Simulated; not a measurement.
**TlI: a line through an energy map**

Aim: follow the energy of TlI (Pm-3m, No. 221; 2 atoms in the cell) along one coordinate, normal strain along x, with the other held at amplitude of mode 4 (32 cm⁻¹) = 0.000 Å.

Method: DFT PBE+D3(BJ), scalar-relativistic, plane waves, PAW.

## 1. The starting structure

Symmetry: Pm-3m, No. 221, cubic system. The conventional cell has a = 4.196 Å, b = 4.196 Å, c = 4.196 Å, α = 90.00°, β = 90.00°, γ = 90.00°. Tl (site symmetry m-3m) has 8 I at 3.63 Å as nearest neighbours. I (site symmetry m-3m) has 8 Tl at 3.63 Å as nearest neighbours.

As a file:

```cif
data_structure
_symmetry_space_group_name_H-M 'Pm-3m'
_symmetry_Int_Tables_number 221
_cell_length_a 4.1959
_cell_length_b 4.1959
_cell_length_c 4.1959
_cell_angle_alpha 90.000
_cell_angle_beta 90.000
_cell_angle_gamma 90.000
_cell_volume 73.87
loop_
_atom_site_label
_atom_site_type_symbol
_atom_site_symmetry_multiplicity
_atom_site_Wyckoff_symbol
_atom_site_fract_x
_atom_site_fract_y
_atom_site_fract_z
_atom_site_occupancy
Tl1 Tl 1 a 0.00000 0.00000 0.00000 1
I1 I 1 b 0.50000 0.50000 0.50000 1
```

This cell was relaxed beforehand with the same method: volume 36.94 Å³/atom, gap on the mesh 1.61 eV.

## 2. Plan of the line

The energy is mapped over a normal mode and a strain (zone-centre modes of the cell shown) (x along [1 0 0], y along [0 1 0], z along [0 0 1] of the conventional cell).

First coordinate, amplitude of mode 4 (32 cm⁻¹), largest displacement in the unstrained cell: 11 values from −0.616 Å. Second coordinate, normal strain along x: 7 values from −7.00 %.

Nothing else is relaxed (the pattern is fixed in fractional coordinates). Energies count from the relaxed high-symmetry cell. Points are written as (first, second).

The modes come from a phonon run on the reference cell, made beforehand.

Displacement patterns for an amplitude of 1 (Å):

| atom | x1 | y1 | z1 |
| --- | --- | --- | --- |
| Tl1 | -0.621 | 0.000 | 0.000 |
| I2 | 1.000 | 0.000 | 0.000 |

## 3. Grid point (0.000 Å, −7.00 %)

input.yaml

```yaml
crystal:
  lattice:
    - [3.9021818146, 0.0, 0.0]
    - [0.0, 4.1958944243, 0.0]
    - [0.0, 0.0, 4.1958944243]
  atoms:
    - { symbol: Tl, position: [0.0, 0.0, 0.0] }
    - { symbol: I, position: [0.5, 0.5, 0.5] }
basis:
  ecutwfc: 420
kpoints:
  mp_grid: { grid: [6, 6, 6] }
hamiltonian:
  xc: pbe
  dispersion: d3bj
scf:
  occupations: { method: gaussian, width: 0.05 }
output:
  forces: true
  stress: true
  eigenvalues: true
```

Run with:

```bash
$ dft run input.yaml --threads 1 --pin off --max-ram 2048MiB --backend cpu --events-out ev --progress --plain --runs-dir out
```

What it wrote, cut to the lines that bear on the results:

```text
Warning: RAYON_NUM_THREADS=1 ignored (pool sized by the plan → 1); use --threads N
[...]
Pseudopotentials: kind: paw
Pseudopotential: Tl, paw, valence charge 13, recommended cutoff 420 eV (normal), Tl.paw
Pseudopotential: I, paw, valence charge 17, recommended cutoff 420 eV (normal), I.paw
Functional definition: PBE
[...]
Crystal: 2 atoms, lattice volume = 68.700 Å³
Basis set: ecut = 420 eV, 1329 PW (Γ), exchange–correlation on 54×60×60 points (8 copies of the dense FFT grid, shifted against one another)
Bands: 19, of which v1, the nominal top of the filled ones, is band 15 counted from 1 (14 counted from 0)
Symmetry: 16 space group operations
Space group: P4/mmm (ITA 123), of the structure as read, at distance tolerance 4.1e-5 Å
k-points: 40 of 216
[...]
SCF iter   1: F=—  HF=-18958.877875 eV  |F-HF|=—  |Δ(HF+E_count)|=         —  Δρ=6.31e-4  dr2=3.81e-4  ethr=1.77e-3  ⟨swp⟩=6.5  Hψ=4002  notcnv=0
[...]
SCF iter   6: F=-18958.876387 eV  HF=-18958.876387 eV  |F-HF|=3.51e-9  |Δ(HF+E_count)|=   4.87e-8  Δρ=3.12e-6  dr2=6.04e-9  ethr=3.33e-10  ⟨swp⟩=5.7  Hψ=3205  notcnv=0
[...]
SCF converged after 6 iterations
Free energy (F): -18958.876387 eV
[...]
E sigma→0 (E₀):  -18958.876387 eV
Fermi energy:    7.864858 eV
[...]
--- Forces (eV/Å), atoms counted from 1 ---
  atom   1  Tl    -0.00000000     0.00000000     0.00000000
  atom   2  I      0.00000000     0.00000000     0.00000000
[...]
--- Stress (GPa, compression-positive) ---
        3.165784       0.000000       0.000000
        0.000000       0.999460       0.000000
        0.000000       0.000000       0.999460
  P = ⅓ Tr σ = 1.7216 GPa (17.216 kbar)
--- Band table (eV; the first three rows and the last of 40) ---
  k-point 0: bands = ["-36.6643", "-36.6639", "-36.6472", "-36.6472", "-36.6422", "-4.9158", "-3.1776", "-3.1142", "-3.0071", "-3.0033", "-3.0033", "2.7070", "5.8144", "5.8144", "6.5560", "12.6388", "13.1727", "13.8341", "13.8341"]
[...]
```

Run time: 3.4 s. Hardware: 1 thread of Arm Neoverse V1, shared host; peak memory 0.34 GiB.

Energy on the map's scale: 46 meV.

## 4. Point (0.000 Å, −4.67 %)

input.yaml, as its differences from that of step 3:

```diff
@@ -2,3 +2,3 @@
   lattice:
-    - [3.9021818146, 0.0, 0.0]
+    - [3.9999461547, 0.0, 0.0]
     - [0.0, 4.1958944243, 0.0]
```

Run with:

```bash
$ dft run input.yaml --threads 1 --pin off --max-ram 2048MiB --backend cpu --events-out ev --progress --plain --runs-dir out
```

What it wrote, cut to the lines that bear on the results:

```text
Warning: RAYON_NUM_THREADS=1 ignored (pool sized by the plan → 1); use --threads N
[...]
[... 4 set-up lines as earlier in the session ...]
[...]
Crystal: 2 atoms, lattice volume = 70.421 Å³
Basis set: ecut = 420 eV, 1345 PW (Γ), exchange–correlation on 54×60×60 points (8 copies of the dense FFT grid, shifted against one another)
Bands: 19, of which v1, the nominal top of the filled ones, is band 15 counted from 1 (14 counted from 0)
[... 2 set-up lines as earlier in the session ...]
k-points: 40 of 216
[...]
SCF iter   1: F=—  HF=-18958.904976 eV  |F-HF|=—  |Δ(HF+E_count)|=         —  Δρ=6.37e-4  dr2=4.49e-4  ethr=1.77e-3  ⟨swp⟩=6.6  Hψ=3994  notcnv=0
[...]
SCF iter   6: F=-18958.903474 eV  HF=-18958.903474 eV  |F-HF|=1.27e-9  |Δ(HF+E_count)|=   1.75e-8  Δρ=1.67e-6  dr2=1.66e-9  ethr=3.33e-10  ⟨swp⟩=5.8  Hψ=3214  notcnv=0
[...]
SCF converged after 6 iterations
Free energy (F): -18958.903474 eV
[...]
E sigma→0 (E₀):  -18958.903474 eV
Fermi energy:    7.575814 eV
[...]
--- Forces (eV/Å), atoms counted from 1 ---
  atom   1  Tl     0.00000000    -0.00000000     0.00000000
  atom   2  I     -0.00000000     0.00000000     0.00000000
[...]
--- Stress (GPa, compression-positive) ---
        1.914524       0.000000       0.000000
        0.000000       0.596058       0.000000
        0.000000       0.000000       0.596058
  P = ⅓ Tr σ = 1.0355 GPa (10.355 kbar)
--- Band table (eV; the first three rows and the last of 40) ---
  k-point 0: bands = ["-36.9459", "-36.9455", "-36.9348", "-36.9348", "-36.9314", "-5.1311", "-3.4750", "-3.4362", "-3.3288", "-3.3279", "-3.3279", "2.3951", "5.6172", "5.6172", "6.0836", "12.4245", "12.7561", "13.4623", "13.4623"]
[...]
```

Wall time 3.5 s (1 thread of Arm Neoverse V1, shared host); peak memory 0.34 GiB.

That is 19 meV from the zero.

## 5. Point (0.000 Å, −2.33 %)

input.yaml, as its differences from that of step 4:

```diff
@@ -2,3 +2,3 @@
   lattice:
-    - [3.9999461547, 0.0, 0.0]
+    - [4.0981300842, 0.0, 0.0]
     - [0.0, 4.1958944243, 0.0]
```

Run with:

```bash
$ dft run input.yaml --threads 1 --pin off --max-ram 2048MiB --backend cpu --events-out ev --progress --plain --runs-dir out
```

What it wrote, cut to the lines that bear on the results:

```text
Warning: RAYON_NUM_THREADS=1 ignored (pool sized by the plan → 1); use --threads N
[...]
[... 4 set-up lines as earlier in the session ...]
[...]
Crystal: 2 atoms, lattice volume = 72.150 Å³
Basis set: ecut = 420 eV, 1369 PW (Γ), exchange–correlation on 60×60×60 points (8 copies of the dense FFT grid, shifted against one another)
Bands: 19, of which v1, the nominal top of the filled ones, is band 15 counted from 1 (14 counted from 0)
[... 1 set-up line as earlier in the session ...]
Space group: P4/mmm (ITA 123), of the structure as read, at distance tolerance 4.2e-5 Å
k-points: 40 of 216
[...]
SCF iter   1: F=—  HF=-18958.919681 eV  |F-HF|=—  |Δ(HF+E_count)|=         —  Δρ=6.22e-4  dr2=4.54e-4  ethr=1.77e-3  ⟨swp⟩=6.7  Hψ=4026  notcnv=0
[...]
SCF iter   6: F=-18958.918261 eV  HF=-18958.918261 eV  |F-HF|=7.17e-10  |Δ(HF+E_count)|=   3.05e-8  Δρ=2.23e-6  dr2=2.68e-9  ethr=3.33e-10  ⟨swp⟩=6.2  Hψ=3277  notcnv=0
[...]
SCF converged after 6 iterations
Free energy (F): -18958.918261 eV
[...]
E sigma→0 (E₀):  -18958.918261 eV
Fermi energy:    7.306595 eV
[...]
--- Forces (eV/Å), atoms counted from 1 ---
  atom   1  Tl     0.00000000     0.00000000     0.00000000
  atom   2  I      0.00000000     0.00000000     0.00000000
[...]
--- Stress (GPa, compression-positive) ---
        0.854261       0.000000       0.000000
        0.000000       0.245664       0.000000
        0.000000       0.000000       0.245664
  P = ⅓ Tr σ = 0.4485 GPa (4.485 kbar)
--- Band table (eV; the first three rows and the last of 40) ---
  k-point 0: bands = ["-37.2111", "-37.2108", "-37.2058", "-37.2058", "-37.2040", "-5.3383", "-3.7678", "-3.7499", "-3.6426", "-3.6426", "-3.6423", "2.0866", "5.4287", "5.4287", "5.6484", "12.2214", "12.3757", "13.0956", "13.0956"]
[...]
```

Wall time 3.5 s (1 thread of Arm Neoverse V1, shared host); peak memory 0.34 GiB.

Energy on the map's scale: 4.3 meV.

## 6. Point (0.000 Å, 2.33 %)

input.yaml, as its differences from that of step 5:

```diff
@@ -2,3 +2,3 @@
   lattice:
-    - [4.0981300842, 0.0, 0.0]
+    - [4.2936587644, 0.0, 0.0]
     - [0.0, 4.1958944243, 0.0]
```

Run with:

```bash
$ dft run input.yaml --threads 1 --pin off --max-ram 2048MiB --backend cpu --events-out ev --progress --plain --runs-dir out
```

What it wrote, cut to the lines that bear on the results:

```text
[...]
SCF converged after 6 iterations
Free energy (F): -18958.918443 eV
[...]
E sigma→0 (E₀):  -18958.918443 eV
Fermi energy:    6.781160 eV
[...]
--- Forces (eV/Å), atoms counted from 1 ---
  atom   1  Tl     0.00000000     0.00000000     0.00000000
  atom   2  I     -0.00000000     0.00000000     0.00000000
[...]
--- Stress (GPa, compression-positive) ---
       -0.668845       0.000000       0.000000
        0.000000      -0.129855       0.000000
        0.000000       0.000000      -0.129855
  P = ⅓ Tr σ = -0.3095 GPa (-3.095 kbar)
--- Band table (eV; the first three rows and the last of 40) ---
  k-point 0: bands = ["-37.6978", "-37.6964", "-37.6964", "-37.6913", "-37.6912", "-5.7240", "-4.3482", "-4.3327", "-4.2404", "-4.2391", "-4.2391", "1.4885", "4.8837", "5.0806", "5.0806", "11.7154", "11.8507", "12.2502", "12.3899"]
[...]
```

Run time: 3.6 s. Hardware: 1 thread of Arm Neoverse V1, shared host; peak memory 0.34 GiB.

That is 4.1 meV from the zero.

## 7. Grid point (0.000 Å, 4.67 %)

input.yaml, as its differences from that of step 6:

```diff
@@ -2,3 +2,3 @@
   lattice:
-    - [4.2936587644, 0.0, 0.0]
+    - [4.3918426939, 0.0, 0.0]
     - [0.0, 4.1958944243, 0.0]
```

Run with:

```bash
$ dft run input.yaml --threads 1 --pin off --max-ram 2048MiB --backend cpu --events-out ev --progress --plain --runs-dir out
```

What it wrote, cut to the lines that bear on the results:

```text
Warning: RAYON_NUM_THREADS=1 ignored (pool sized by the plan → 1); use --threads N
[...]
[... 4 set-up lines as earlier in the session ...]
[...]
Crystal: 2 atoms, lattice volume = 77.321 Å³
Basis set: ecut = 420 eV, 1507 PW (Γ), exchange–correlation on 60×60×60 points (8 copies of the dense FFT grid, shifted against one another)
Bands: 19, of which v1, the nominal top of the filled ones, is band 15 counted from 1 (14 counted from 0)
[... 1 set-up line as earlier in the session ...]
Space group: P4/mmm (ITA 123), of the structure as read, at distance tolerance 4.3e-5 Å
k-points: 40 of 216
[...]
SCF iter   1: F=—  HF=-18958.911538 eV  |F-HF|=—  |Δ(HF+E_count)|=         —  Δρ=5.39e-4  dr2=2.92e-4  ethr=1.77e-3  ⟨swp⟩=6.8  Hψ=4045  notcnv=0
[...]
SCF iter   6: F=-18958.910458 eV  HF=-18958.910458 eV  |F-HF|=1.66e-9  |Δ(HF+E_count)|=   1.42e-9  Δρ=1.78e-6  dr2=2.66e-9  ethr=3.33e-10  ⟨swp⟩=6.8  Hψ=3332  notcnv=0
WARN: dispersion: an atom stands within reach of a switch of its C6 between two reference coordination numbers of its element: through that C6 alone, e_disp changes by 0.025 eV or more while the distances to its neighbours run over a stretch of 0.05 Å that contains this geometry (sites [...]
SCF converged after 6 iterations
Free energy (F): -18958.910458 eV
[...]
E sigma→0 (E₀):  -18958.910458 eV
Fermi energy:    6.509330 eV
[...]
--- Forces (eV/Å), atoms counted from 1 ---
  atom   1  Tl     0.00000000     0.00000000     0.00000000
  atom   2  I      0.00000000     0.00000000     0.00000000
[...]
--- Stress (GPa, compression-positive) ---
       -0.638361       0.000000       0.000000
        0.000000       0.381150       0.000000
        0.000000       0.000000       0.381150
  P = ⅓ Tr σ = 0.0413 GPa (0.413 kbar)
--- Band table (eV; the first three rows and the last of 40) ---
  k-point 0: bands = ["-37.9236", "-37.9207", "-37.9207", "-37.9108", "-37.9108", "-5.9046", "-4.6362", "-4.6071", "-4.5284", "-4.5251", "-4.5251", "1.1969", "4.5442", "4.9188", "4.9188", "11.4255", "11.6799", "11.7931", "12.0494"]
[...]
```

Wall time 3.7 s (1 thread of Arm Neoverse V1, shared host); peak memory 0.35 GiB.

On the map this point reads 12 meV.

## 8. Point (0.000 Å, 7.00 %)

input.yaml, as its differences from that of step 7:

```diff
@@ -2,3 +2,3 @@
   lattice:
-    - [4.3918426939, 0.0, 0.0]
+    - [4.489607034, 0.0, 0.0]
     - [0.0, 4.1958944243, 0.0]
```

Run with:

```bash
$ dft run input.yaml --threads 1 --pin off --max-ram 2048MiB --backend cpu --events-out ev --progress --plain --runs-dir out
```

What it wrote, cut to the lines that bear on the results:

```text
[...]
SCF converged after 6 iterations
Free energy (F): -18958.907864 eV
[...]
E sigma→0 (E₀):  -18958.907864 eV
Fermi energy:    6.260460 eV
[...]
--- Forces (eV/Å), atoms counted from 1 ---
  atom   1  Tl     0.00000000    -0.00000000     0.00000000
  atom   2  I     -0.00000000     0.00000000     0.00000000
[...]
--- Stress (GPa, compression-positive) ---
        0.101941       0.000000       0.000000
        0.000000       1.526210       0.000000
        0.000000       0.000000       1.526210
  P = ⅓ Tr σ = 1.0515 GPa (10.515 kbar)
--- Band table (eV; the first three rows and the last of 40) ---
  k-point 0: bands = ["-38.1353", "-38.1308", "-38.1308", "-38.1164", "-38.1164", "-6.0759", "-4.9154", "-4.8743", "-4.8077", "-4.8017", "-4.8017", "0.9127", "4.2320", "4.7658", "4.7658", "11.1604", "11.3675", "11.5194", "11.7200"]
[...]
```

Wall time 3.6 s (1 thread of Arm Neoverse V1, shared host); peak memory 0.35 GiB.

Energy on the map's scale: 15 meV.

## 9. What came out

| normal strain along x (%) | step | energy (meV) | slope (meV per %) | pressure (GPa) | band gap on the k-mesh (eV) |
| --- | --- | --- | --- | --- | --- |
| −7.00 | 3 | 46 | −14.6 | 1.72 | 1.04 |
| −4.67 | 4 | 19 | −8.8 | 1.04 | 1.26 |
| −2.33 | 5 | 4.3 | −3.9 | 0.45 | 1.45 |
| 0.00 | – | 0 | 0.1 | −0.03 | 1.61 |
| 2.33 | 6 | 4.1 | 3.1 | −0.31 | 1.66 |
| 4.67 | 7 | 12 | 2.9 | 0.04 | 1.70 |
| 7.00 | 8 | 15 | −0.5 | 1.05 | 1.71 |

Energies count from the relaxed high-symmetry cell. Rows without a step come from runs not printed here or follow by symmetry. Slopes come from the forces and the stress, not from differences of energies.

What this shows: Along the line the energy is lowest at 0.00 %, 0 meV from the zero. The highest point, at −7.00 %, lies 46 meV above the lowest. This is one cut through a surface in two coordinates; it holds the map's lowest point. A rigid map gives upper bounds: relaxing the other coordinates can only lower a point. Spin-orbit coupling is left out, which matters for the bands of I, Tl. Near these geometries the D3 coefficients change with coordination, as the log warns; steps in energy, slope or pressure can stem from that.
